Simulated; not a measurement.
# C2H6BClO: one molecule under many settings, part 2 of 2

Gaussian basis; the settings change from run to run. Earlier steps stand in the parts before.

## 7. PBE/cc-pVDZ

This run has atoms shaken by 0.15 Å, D3(BJ) dispersion.

in.yaml

```yaml
crystal:
  periodic: [false, false, false]
  atoms:
    - {symbol: C, position_ang: [-1.538212, 0.236675, -0.525148]}
    - {symbol: O, position_ang: [-0.472359, -1.082362, -0.796012]}
    - {symbol: C, position_ang: [0.714484, -0.406116, -0.419482]}
    - {symbol: B, position_ang: [1.109438, -0.130903, 1.097459]}
    - {symbol: Cl, position_ang: [2.604294, 0.379456, 1.756719]}
    - {symbol: H, position_ang: [-1.191403, 0.743349, -1.365479]}
    - {symbol: H, position_ang: [-1.681926, 0.959695, 0.359428]}
    - {symbol: H, position_ang: [-2.259278, -0.178965, -0.843574]}
    - {symbol: H, position_ang: [0.964302, -0.043030, -1.000992]}
    - {symbol: H, position_ang: [1.631675, -1.235401, -0.599625]}
    - {symbol: H, position_ang: [0.255109, -0.081448, 2.359204]}
basis:
  gaussian: {orbitals: cc-pVDZ}
hamiltonian: {xc: {name: PBE}, dispersion: d3bj}
output: {forces: true}
```

Run with:

```sh
> dft run in.yaml --threads 4 --pin off --events-out ev --progress --plain --max-ram 10444MiB
```

What it wrote (excerpt; [...] marks lines left out):

```text
Functional definition: PBE
  name "PBE"
  cite "Perdew, Burke & Ernzerhof, Phys. Rev. Lett. 77, 3865 (1996) doi:10.1103/PhysRevLett.77.3865"
  parent pbe
[...]
1261 factors; their error is unknown
[...]
mean field -17397.31989506 eV, -639.3397138165 hartree, gradient 3.5e-5 eV, S^2 0.000000; 0 other end points of the search recorded, 0 dependent functions left out
[...]
reference -17397.31992861 eV, -639.3397150493 hartree; 24, 24 occupied and 80, 80 virtual orbitals, 1261 factors
Total energy: -17397.54604294 eV, -639.3480245977 hartree
Atom 0 at    -1.538212     0.236675    -0.525148 Å, force    10.331438     3.328070     3.971110 eV/Å
Atom 1 at    -0.472359    -1.082362    -0.796012 Å, force    -2.116291     3.158094     2.589014 eV/Å
Atom 2 at     0.714484    -0.406116    -0.419482 Å, force   -10.110507   -23.731249    31.909866 eV/Å
Atom 3 at     1.109438    -0.130903     1.097459 Å, force    -3.444335     0.414792     2.041905 eV/Å
Atom 4 at     2.604294     0.379456     1.756719 Å, force     1.784932     0.372453    -0.219744 eV/Å
Atom 5 at    -1.191403     0.743349    -1.365479 Å, force     0.902060     1.983545    -1.715364 eV/Å
Atom 6 at    -1.681926     0.959695     0.359428 Å, force     0.855420    -1.680942    -0.358412 eV/Å
Atom 7 at    -2.259278    -0.178965    -0.843574 Å, force   -11.378460    -6.173171    -3.867142 eV/Å
Atom 8 at     0.964302    -0.043030    -1.000992 Å, force    13.685469    22.254247   -32.073721 eV/Å
Atom 9 at     1.631675    -1.235401    -0.599625 Å, force    -1.507661     0.680708     0.766349 eV/Å
Atom 10 at     0.255109    -0.081448     2.359204 Å, force     0.997933    -0.606547    -3.043861 eV/Å
Dipole moment:    -0.093969     0.289164    -0.230976 e Å
```

It took 0.7 s on 4 threads of Intel Xeon Platinum 8488C, shared host.

Largest force 41.367 eV/Å, dipole 1.83 D.

## 8. r2SCAN50/def2-TZVPP

Set apart from the defaults: a grid of angular degree 11.

in.yaml

```yaml
crystal:
  periodic: [false, false, false]
  atoms:
    - {symbol: C, position_ang: [-1.430536, 0.238104, -0.646575]}
    - {symbol: O, position_ang: [-0.533130, -0.835637, -0.616851]}
    - {symbol: C, position_ang: [0.773752, -0.427065, -0.282360]}
    - {symbol: B, position_ang: [0.998711, -0.050664, 1.216767]}
    - {symbol: Cl, position_ang: [2.588634, 0.470145, 1.719623]}
    - {symbol: H, position_ang: [-1.146724, 0.976511, -1.410696]}
    - {symbol: H, position_ang: [-1.487431, 0.752088, 0.323844]}
    - {symbol: H, position_ang: [-2.415590, -0.161244, -0.888414]}
    - {symbol: H, position_ang: [1.121856, 0.383441, -0.947077]}
    - {symbol: H, position_ang: [1.438394, -1.274138, -0.505334]}
    - {symbol: H, position_ang: [0.157467, -0.128541, 2.057575]}
basis:
  gaussian: {orbitals: def2-TZVPP, final_grid: {core_spheres: 5, valence_spheres: 4, degree: 11}}
hamiltonian: {xc: {name: r2SCAN50}}
output: {forces: true}
```

Same command.

What it wrote (excerpt; [...] marks lines left out):

```text
Functional definition: r2SCAN50
  name "r2SCAN50"
  cite "Bursch, Neugebauer, Ehlert & Grimme, J. Chem. Phys. 156, 134105 (2022) doi:10.1063/5.0086040"
  cite "Furness, Kaplan, Ning, Perdew & Sun, J. Phys. Chem. Lett. 11, 8208 (2020) doi:10.1021/acs.jpclett.0c02405"
  cite "Furness, Kaplan, Ning, Perdew & Sun, J. Phys. Chem. Lett. 11, 9248 (2020) doi:10.1021/acs.jpclett.0c03077"
  parent r2scan
[...]
1526 factors; their error is unknown
[...]
mean field -17415.70424724 eV, -640.0153262978 hartree, gradient 1.5e-5 eV, S^2 0.000000; 0 other end points of the search recorded, 0 dependent functions left out
[...]
reference -17415.70425206 eV, -640.0153264749 hartree; 24, 24 occupied and 226, 226 virtual orbitals, 1526 factors
Total energy: -17415.70425206 eV, -640.0153264749 hartree
Atom 0 at    -1.430536     0.238104    -0.646575 Å, force     0.014316    -0.067344    -0.044455 eV/Å
Atom 1 at    -0.533130    -0.835637    -0.616851 Å, force     0.132974     0.583539     0.135710 eV/Å
Atom 2 at     0.773752    -0.427065    -0.282360 Å, force    -0.043448    -0.142586    -0.246171 eV/Å
Atom 3 at     0.998711    -0.050664     1.216767 Å, force    -0.109164    -0.058906     0.045878 eV/Å
Atom 4 at     2.588634     0.470145     1.719623 Å, force    -0.132253    -0.072827    -0.075963 eV/Å
Atom 5 at    -1.146724     0.976511    -1.410696 Å, force    -0.031490    -0.281468     0.249727 eV/Å
Atom 6 at    -1.487431     0.752088     0.323844 Å, force     0.017521    -0.169893    -0.286093 eV/Å
Atom 7 at    -2.415590    -0.161244    -0.888414 Å, force     0.355211     0.115946     0.089218 eV/Å
Atom 8 at     1.121856     0.383441    -0.947077 Å, force    -0.207737    -0.233271     0.190423 eV/Å
Atom 9 at     1.438394    -1.274138    -0.505334 Å, force    -0.155309     0.284467     0.093964 eV/Å
Atom 10 at     0.157467    -0.128541     2.057575 Å, force     0.159379     0.042342    -0.152238 eV/Å
Dipole moment:    -0.111708     0.175366    -0.094906 e Å
```

Run time: 2.7 s. Hardware: 4 threads of Intel Xeon Platinum 8488C, shared host; peak memory 0.75 GiB.

Largest force 0.614 eV/Å, dipole 1.10 D.

## 9. r2SCAN0/def2-SVP

Options: multiplicity 3, atoms shaken by 0.03 Å, finite nuclei.

in.yaml

```yaml
crystal:
  periodic: [false, false, false]
  atoms:
    - {symbol: C, position_ang: [-1.429344, 0.224653, -0.686427]}
    - {symbol: O, position_ang: [-0.540984, -0.866425, -0.662075]}
    - {symbol: C, position_ang: [0.733706, -0.429914, -0.323819]}
    - {symbol: B, position_ang: [1.026964, -0.075167, 1.168329]}
    - {symbol: Cl, position_ang: [2.601341, 0.463193, 1.699834]}
    - {symbol: H, position_ang: [-1.174642, 0.978326, -1.440903]}
    - {symbol: H, position_ang: [-1.445249, 0.765376, 0.387486]}
    - {symbol: H, position_ang: [-2.360186, -0.195069, -0.905022]}
    - {symbol: H, position_ang: [1.093713, 0.358592, -0.952245]}
    - {symbol: H, position_ang: [1.416860, -1.279801, -0.507541]}
    - {symbol: H, position_ang: [0.173133, -0.155221, 2.044073]}
basis:
  gaussian: {orbitals: def2-SVP, nuclear_model: gaussian}
magnetization: {spin_polarized: true, initial_magnetization: 2}
hamiltonian: {xc: {name: r2SCAN0}}
```

The command is unchanged.

What it wrote (excerpt; [...] marks lines left out):

```text
Functional definition: r2SCAN0
  name "r2SCAN0"
  cite "Bursch, Neugebauer, Ehlert & Grimme, J. Chem. Phys. 156, 134105 (2022) doi:10.1063/5.0086040"
  cite "Furness, Kaplan, Ning, Perdew & Sun, J. Phys. Chem. Lett. 11, 8208 (2020) doi:10.1021/acs.jpclett.0c02405"
  cite "Furness, Kaplan, Ning, Perdew & Sun, J. Phys. Chem. Lett. 11, 9248 (2020) doi:10.1021/acs.jpclett.0c03077"
  parent r2scan
[...]
1034 factors; integrals over basis functions are off by at most 1.2e-3 eV
[...]
mean field -17401.67422647 eV, -639.4997325443 hartree, gradient 7.7e-5 eV, S^2 2.008516; 0 other end points of the search recorded, 0 dependent functions left out
reference -17401.67423473 eV, -639.4997328480 hartree; 25, 23 occupied and 79, 81 virtual orbitals, 1034 factors
Total energy: -17401.67423473 eV, -639.4997328480 hartree
```

Wall time 2.2 s (4 threads of Intel Xeon Platinum 8488C, shared host).

⟨S²⟩ 2.009.

## 10. r2SCAN50/def2-TZVPD

Options: D4 dispersion, high accuracy, the search for lower states set to off.

in.yaml

```yaml
crystal:
  periodic: [false, false, false]
  atoms:
    - {symbol: C, position_ang: [-1.430536, 0.238104, -0.646575]}
    - {symbol: O, position_ang: [-0.533130, -0.835637, -0.616851]}
    - {symbol: C, position_ang: [0.773752, -0.427065, -0.282360]}
    - {symbol: B, position_ang: [0.998711, -0.050664, 1.216767]}
    - {symbol: Cl, position_ang: [2.588634, 0.470145, 1.719623]}
    - {symbol: H, position_ang: [-1.146724, 0.976511, -1.410696]}
    - {symbol: H, position_ang: [-1.487431, 0.752088, 0.323844]}
    - {symbol: H, position_ang: [-2.415590, -0.161244, -0.888414]}
    - {symbol: H, position_ang: [1.121856, 0.383441, -0.947077]}
    - {symbol: H, position_ang: [1.438394, -1.274138, -0.505334]}
    - {symbol: H, position_ang: [0.157467, -0.128541, 2.057575]}
basis:
  gaussian: {orbitals: def2-TZVPD}
hamiltonian: {xc: {name: r2SCAN50}, dispersion: d4}
accuracy: high
scf: {lower_state_search: off}
output: {forces: true}
```

Launched as before.

What it wrote (excerpt; [...] marks lines left out):

```text
Functional definition: r2SCAN50
  name "r2SCAN50"
  cite "Bursch, Neugebauer, Ehlert & Grimme, J. Chem. Phys. 156, 134105 (2022) doi:10.1063/5.0086040"
  cite "Furness, Kaplan, Ning, Perdew & Sun, J. Phys. Chem. Lett. 11, 8208 (2020) doi:10.1021/acs.jpclett.0c02405"
  cite "Furness, Kaplan, Ning, Perdew & Sun, J. Phys. Chem. Lett. 11, 9248 (2020) doi:10.1021/acs.jpclett.0c03077"
  parent r2scan
[...]
4122 factors; integrals over basis functions are off by at most 3.9e-9 eV
[...]
mean field -17415.65102333 eV, -640.0133703551 hartree, gradient 9.0e-8 eV, S^2 0.000000; 0 other end points of the search recorded, 0 dependent functions left out
[...]
reference -17415.65102434 eV, -640.0133703923 hartree; 24, 24 occupied and 227, 227 virtual orbitals, 4122 factors
Total energy: -17415.71667666 eV, -640.0157830705 hartree
[...]
Atom 2 at     0.773752    -0.427065    -0.282360 Å, force    -0.097943    -0.133166    -0.238391 eV/Å
Atom 3 at     0.998711    -0.050664     1.216767 Å, force    -0.076539    -0.024784     0.041812 eV/Å
Atom 4 at     2.588634     0.470145     1.719623 Å, force    -0.151049    -0.049458    -0.074317 eV/Å
Atom 5 at    -1.146724     0.976511    -1.410696 Å, force    -0.065590    -0.259182     0.235518 eV/Å
Atom 6 at    -1.487431     0.752088     0.323844 Å, force     0.038005    -0.185698    -0.288889 eV/Å
Atom 7 at    -2.415590    -0.161244    -0.888414 Å, force     0.301618     0.118694     0.074474 eV/Å
Atom 8 at     1.121856     0.383441    -0.947077 Å, force    -0.139023    -0.241040     0.209302 eV/Å
Atom 9 at     1.438394    -1.274138    -0.505334 Å, force    -0.195704     0.244284     0.078293 eV/Å
Atom 10 at     0.157467    -0.128541     2.057575 Å, force     0.152526     0.016961    -0.163745 eV/Å
Dipole moment:    -0.115321     0.176670    -0.092312 e Å
Checks for a lower state left out: stability, starts, cluster_reference, orbital_swaps, neighbouring_geometries, increment
```

It took 16 s on 4 threads of Intel Xeon Platinum 8488C, shared host; peak memory 1.8 GiB.

Largest force 0.657 eV/Å, dipole 1.11 D.

## 11. The runs in one table

```csv
level,charge,multiplicity,geometry,functions,energy (eV),time
RPA/aug-cc-pVDZ,-1,2,shaken,173,-17398.085,35 s
PBE0/aug-cc-pVDZ,0,1,"shaken, point charge",173,-17404.928,1 s
BLYP/6-31G,0,1,relaxed,61,-17413.774,0.6 s
SPW92/ANO-RCC-VTZP,0,1,relaxed,238,-17377.982,3.1 s
PBE0-DH/6-31G*,0,1,relaxed,91,-17406.546,2 s
PBE/cc-pVDZ,0,1,shaken,104,-17397.546,0.7 s
r2SCAN50/def2-TZVPP,0,1,relaxed,250,-17415.704,2.7 s
r2SCAN0/def2-SVP,0,3,shaken,104,-17401.674,2.2 s
r2SCAN50/def2-TZVPD,0,1,relaxed,251,-17415.717,16 s
```

## 12. Outcome

The summary covers parts 1 to 2.

```
                                         quantity                  value
                                             runs                      9
                                         quickest      BLYP/6-31G, 0.6 s
                                          slowest  RPA/aug-cc-pVDZ, 35 s
spread of total energies, same state and geometry                37.7 eV
                  dipole, same state and geometry         1.01 to 1.17 D
```

What this shows: Run time spans a factor of 58, from BLYP/6-31G to RPA/aug-cc-pVDZ. The jobs differ in tasks and options as well as level. Total energies at one charge and spin differ by 38 eV between levels, so only differences within one level mean anything. Some of these runs are scalar-relativistic and others not, which shifts the totals of all-electron atoms past neon by several eV an atom and more; core potentials, where a basis has them, take the core out of the total altogether. At the PBE0-D4/def2-TZVP geometry and in the same state, the sound runs without point charges leave forces up to 0.73 eV/Å (SPW92/ANO-RCC-VTZP), against 41.4 eV/Å where the atoms were moved. At that geometry and state the dipole changes by 16 % between the lowest and highest value.
